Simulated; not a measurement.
# CH₃BOSe: single points with varied inputs, part 2 of 2

Gaussian basis; the settings change from run to run. Earlier steps stand in the parts before.

**7. RPA/cc-pVTZ**

This run has multiplicity 3, correlated electrons set to all.

in.yaml

```yaml
crystal:
  periodic: [false, false, false]
  atoms:
    - {symbol: B, position_ang: [-0.345207, 0.868424, -0.191918]}
    - {symbol: C, position_ang: [0.076245, -0.591458, -0.038070]}
    - {symbol: O, position_ang: [0.897956, -1.377187, 0.594778]}
    - {symbol: Se, position_ang: [-1.159547, -1.014329, -1.249168]}
    - {symbol: H, position_ang: [-1.132297, 1.325616, 0.584496]}
    - {symbol: H, position_ang: [0.273968, 1.571310, -0.936180]}
    - {symbol: H, position_ang: [1.449982, -0.850376, 1.190361]}
basis:
  gaussian: {orbitals: cc-pVTZ}
magnetization: {spin_polarized: true, initial_magnetization: 2}
hamiltonian: {xc: {name: r2SCAN}}
correlation: {method: rpa, electrons: all}
```

Launch:

```console
$ dft run in.yaml --threads 2 --pin off --events-out ev --progress --plain --max-ram 4352MiB
```

The log of the run (excerpt; [...] marks lines left out):

```text
Functional definition: r2SCAN
  name "r2SCAN"
  cite "Furness, Kaplan, Ning, Perdew & Sun, J. Phys. Chem. Lett. 11, 8208 (2020) doi:10.1021/acs.jpclett.0c02405"
  cite "Furness, Kaplan, Ning, Perdew & Sun, J. Phys. Chem. Lett. 11, 9248 (2020) doi:10.1021/acs.jpclett.0c03077"
  parent r2scan
[...]
1055 factors; integrals over basis functions are off by at most 7.8e-4 eV
[...]
mean field -69155.04695184 eV, -2541.4011005057 hartree, gradient 9.7e-6 eV, S^2 2.014088; 5 other end points of the search recorded, 0 dependent functions left out
reference -69087.85758198 eV, -2538.9319367059 hartree; 29, 27 occupied and 146, 148 virtual orbitals, 1055 factors
Total energy: -69120.74173046 eV, -2540.1404068728 hartree
```

Wall time 33 s (2 threads of Arm Neoverse V1, shared host); peak memory 0.53 GiB.

⟨S²⟩ 2.014.

**8. B2PLYP/aug-cc-pVTZ**

This run has atoms shaken by 0.03 Å.

in.yaml

```yaml
crystal:
  periodic: [false, false, false]
  atoms:
    - {symbol: B, position_ang: [-0.339682, 0.797073, -0.129491]}
    - {symbol: C, position_ang: [0.090559, -0.541227, -0.042275]}
    - {symbol: O, position_ang: [0.895959, -1.334374, 0.627594]}
    - {symbol: Se, position_ang: [-1.168337, -0.995697, -1.240019]}
    - {symbol: H, position_ang: [-1.155349, 1.339746, 0.568319]}
    - {symbol: H, position_ang: [0.251581, 1.563157, -0.957711]}
    - {symbol: H, position_ang: [1.460353, -0.913410, 1.193404]}
basis:
  gaussian: {orbitals: aug-cc-pVTZ}
hamiltonian: {xc: {name: B2PLYP}}
output: {forces: true}
```

Launched as before.

The log of the run (excerpt; [...] marks lines left out):

```text
Functional definition: B2PLYP
  name "B2PLYP"
  cite "Grimme, J. Chem. Phys. 124, 034108 (2006) doi:10.1063/1.2148954"
  cite "Becke, Phys. Rev. A 38, 3098 (1988) doi:10.1103/PhysRevA.38.3098"
  cite "Lee, Yang & Parr, Phys. Rev. B 37, 785 (1988) doi:10.1103/PhysRevB.37.785"
[...]
1565 factors; integrals over basis functions are off by at most 8.7e-4 eV
[...]
mean field -69139.76303004 eV, -2540.8394267394 hartree, gradient 1.6e-6 eV, S^2 0.000000; 0 other end points of the search recorded, 0 dependent functions left out
12 core orbitals not correlated: weight in the atoms' cores, before any rotation towards them, 1.000 or more for the frozen orbitals, at most 0.000 for the correlated occupied ones
reference -69139.76320168 eV, -2540.8394330470 hartree; 16, 16 occupied and 238, 238 virtual orbitals, 1565 factors
second order -24.74887717 eV of doubles, -0.00000000 eV of singles
[...]
Total energy: -69146.44539852 eV, -2541.0849992514 hartree
Atom 0 at    -0.339682     0.797073    -0.129491 Å, force    -0.741793     5.379751    -1.542544 eV/Å
Atom 1 at     0.090559    -0.541227    -0.042275 Å, force     0.986300    -3.667815     0.877696 eV/Å
Atom 2 at     0.895959    -1.334374     0.627594 Å, force    -2.375198    -2.431730    -2.780580 eV/Å
Atom 3 at    -1.168337    -0.995697    -1.240019 Å, force     0.099203    -0.347210    -0.080760 eV/Å
Atom 4 at    -1.155349     1.339746     0.568319 Å, force     0.334654    -0.320553     0.104803 eV/Å
Atom 5 at     0.251581     1.563157    -0.957711 Å, force    -0.544464    -0.853389     1.038066 eV/Å
Atom 6 at     1.460353    -0.913410     1.193404 Å, force     2.241297     2.240946     2.383319 eV/Å
Dipole moment:     0.362130    -0.085265     0.333704 e Å
```

Run time: 37 s. Hardware: 2 threads of Arm Neoverse V1, shared host; peak memory 1 GiB.

Largest force 5.645 eV/Å, dipole 2.40 D.

**9. r2SCAN50/def2-TZVP**

Options: charge +1, multiplicity 2.

in.yaml

```yaml
crystal:
  periodic: [false, false, false]
  atoms:
    - {symbol: B, position_ang: [-0.345207, 0.868424, -0.191918]}
    - {symbol: C, position_ang: [0.076245, -0.591458, -0.038070]}
    - {symbol: O, position_ang: [0.897956, -1.377187, 0.594778]}
    - {symbol: Se, position_ang: [-1.159547, -1.014329, -1.249168]}
    - {symbol: H, position_ang: [-1.132297, 1.325616, 0.584496]}
    - {symbol: H, position_ang: [0.273968, 1.571310, -0.936180]}
    - {symbol: H, position_ang: [1.449982, -0.850376, 1.190361]}
basis:
  gaussian: {orbitals: def2-TZVP}
total_charge: 1
magnetization: {spin_polarized: true, initial_magnetization: 1}
hamiltonian: {xc: {name: r2SCAN50}}
output: {forces: true}
```

Launched as before.

The log of the run (excerpt; [...] marks lines left out):

```text
Functional definition: r2SCAN50
  name "r2SCAN50"
  cite "Bursch, Neugebauer, Ehlert & Grimme, J. Chem. Phys. 156, 134105 (2022) doi:10.1063/5.0086040"
  cite "Furness, Kaplan, Ning, Perdew & Sun, J. Phys. Chem. Lett. 11, 8208 (2020) doi:10.1021/acs.jpclett.0c02405"
  cite "Furness, Kaplan, Ning, Perdew & Sun, J. Phys. Chem. Lett. 11, 9248 (2020) doi:10.1021/acs.jpclett.0c03077"
  parent r2scan
[...]
1204 factors; their error is unknown
[...]
mean field -69145.92839002 eV, -2541.0659995396 hartree, gradient 2.0e-6 eV, S^2 0.762456; 2 other end points of the search recorded, 0 dependent functions left out
[...]
reference -69145.92839779 eV, -2541.0659998250 hartree; 28, 27 occupied and 131, 132 virtual orbitals, 1204 factors
Total energy: -69145.92839779 eV, -2541.0659998250 hartree
Atom 0 at    -0.345207     0.868424    -0.191918 Å, force     0.386607    -0.715039     0.239933 eV/Å
Atom 1 at     0.076245    -0.591458    -0.038070 Å, force     3.443106     0.034546     3.190924 eV/Å
Atom 2 at     0.897956    -1.377187     0.594778 Å, force    -1.982433     1.831563    -1.539715 eV/Å
Atom 3 at    -1.159547    -1.014329    -1.249168 Å, force    -1.635265    -0.567475    -1.601602 eV/Å
Atom 4 at    -1.132297     1.325616     0.584496 Å, force    -0.087071    -0.159707    -0.171638 eV/Å
Atom 5 at     0.273968     1.571310    -0.936180 Å, force    -0.148592    -0.170740    -0.098902 eV/Å
Atom 6 at     1.449982    -0.850376     1.190361 Å, force     0.023648    -0.253148    -0.019000 eV/Å
Dipole moment:     0.447830     0.307493     0.463706 e Å
```

It took 53 s on 2 threads of Arm Neoverse V1, shared host; peak memory 0.76 GiB.

Largest force 4.694 eV/Å, ⟨S²⟩ 0.762.

**10. wB97X/def2-SVPD**

Set apart from the defaults: multiplicity 3, atoms shaken by 0.08 Å, a grid of angular degree 23, finite nuclei, the search for lower states set to off.

in.yaml

```yaml
crystal:
  periodic: [false, false, false]
  atoms:
    - {symbol: B, position_ang: [-0.286845, 0.912763, -0.271390]}
    - {symbol: C, position_ang: [0.129676, -0.541025, -0.034937]}
    - {symbol: O, position_ang: [0.843035, -1.389047, 0.540015]}
    - {symbol: Se, position_ang: [-1.048899, -1.097886, -1.259871]}
    - {symbol: H, position_ang: [-1.228847, 1.379517, 0.597209]}
    - {symbol: H, position_ang: [0.257299, 1.678677, -0.936275]}
    - {symbol: H, position_ang: [1.414747, -0.876667, 1.205813]}
basis:
  gaussian: {orbitals: def2-SVPD, final_grid: {core_spheres: 8, valence_spheres: 7, degree: 23}, nuclear_model: gaussian}
magnetization: {spin_polarized: true, initial_magnetization: 2}
hamiltonian: {xc: {name: wB97X}}
scf: {lower_state_search: off}
output: {forces: true}
```

The command is unchanged.

The log of the run (excerpt; [...] marks lines left out):

```text
Functional definition: wB97X
  name "wB97X"
  cite "Chai & Head-Gordon, J. Chem. Phys. 128, 084106 (2008) doi:10.1063/1.2834918"
  cite "Becke, J. Chem. Phys. 107, 8554 (1997) doi:10.1063/1.475007"
[...]
  # The coefficients of nought are those of the uniform gas.
[...]
      + exact_x_lr(omega)
[...]
      + integral(e_c_pw_opposite_spin*poly(b97_u_opposite, 1, cos1, cos2, cos3, cos4))
[...]
1252 factors; integrals over basis functions are off by at most 8.3e-4 eV
395 factors; integrals over basis functions are off by at most 1.6e-5 eV
[...]
mean field -69143.21179739 eV, -2540.9661666017 hartree, gradient 8.6e-6 eV, S^2 2.009572; 0 other end points of the search recorded, 0 dependent functions left out
[...]
reference -69143.21175828 eV, -2540.9661651644 hartree; 29, 27 occupied and 99, 101 virtual orbitals, 1252 factors
Total energy: -69143.21175828 eV, -2540.9661651644 hartree
Atom 0 at    -0.286845     0.912763    -0.271390 Å, force    -1.671945    -0.915188     2.944578 eV/Å
Atom 1 at     0.129676    -0.541025    -0.034937 Å, force    -1.554689     5.030770    -1.072867 eV/Å
Atom 2 at     0.843035    -1.389047     0.540015 Å, force     5.172558    -2.283234     4.860746 eV/Å
Atom 3 at    -1.048899    -1.097886    -1.259871 Å, force    -2.716492    -0.598424    -2.666216 eV/Å
Atom 4 at    -1.228847     1.379517     0.597209 Å, force     1.165662    -0.671623    -1.595174 eV/Å
Atom 5 at     0.257299     1.678677    -0.936275 Å, force     0.565540     0.981011    -1.172544 eV/Å
Atom 6 at     1.414747    -0.876667     1.205813 Å, force    -0.960634    -1.543311    -1.298524 eV/Å
Dipole moment:     0.289584    -0.093361     0.196189 e Å
Checks for a lower state left out: stability, starts, cluster_reference, orbital_swaps, neighbouring_geometries, increment
```

It took 6 s on 2 threads of Arm Neoverse V1, shared host; peak memory 0.36 GiB.

Largest force 7.456 eV/Å, dipole 1.74 D, ⟨S²⟩ 2.010.

**11. The runs in one table**

```tsv
level	charge	multiplicity	geometry	functions	energy (eV)	time
wB97X/6-31G	0	1	shaken	62	-69145.671	3.7 s
PBE/def2-TZVPP	1	2	relaxed	183	-69135.731	13 s
r2SCAN50/def2-TZVPD	0	1	relaxed	198	-69155.525	33 s
rPW86-PBE/def2-SVPD	0	1	relaxed, point charge	128	-69177.964	11 s
r2SCAN/def2-TZVPD	0	1	shaken	198	-69156.949	26 s
RPA/cc-pVTZ	0	3	relaxed	175	-69120.742	33 s
B2PLYP/aug-cc-pVTZ	0	1	shaken	266	-69146.445	37 s
r2SCAN50/def2-TZVP	1	2	relaxed	159	-69145.928	53 s
wB97X/def2-SVPD	0	3	shaken	128	-69143.212	6 s
```

**12. Summary of results**

This closing draws on all 2 parts.

| quantity | value |
| --- | --- |
| runs | 9 |
| quickest | wB97X/6-31G, 3.7 s |
| slowest | r2SCAN50/def2-TZVP, 53 s |

**Reading.** The runs differ in state or geometry as well as level, so their energies can't be set against each other. Run time spans a factor of 14, from wB97X/6-31G to r2SCAN50/def2-TZVP. The jobs differ in tasks and options as well as level. 
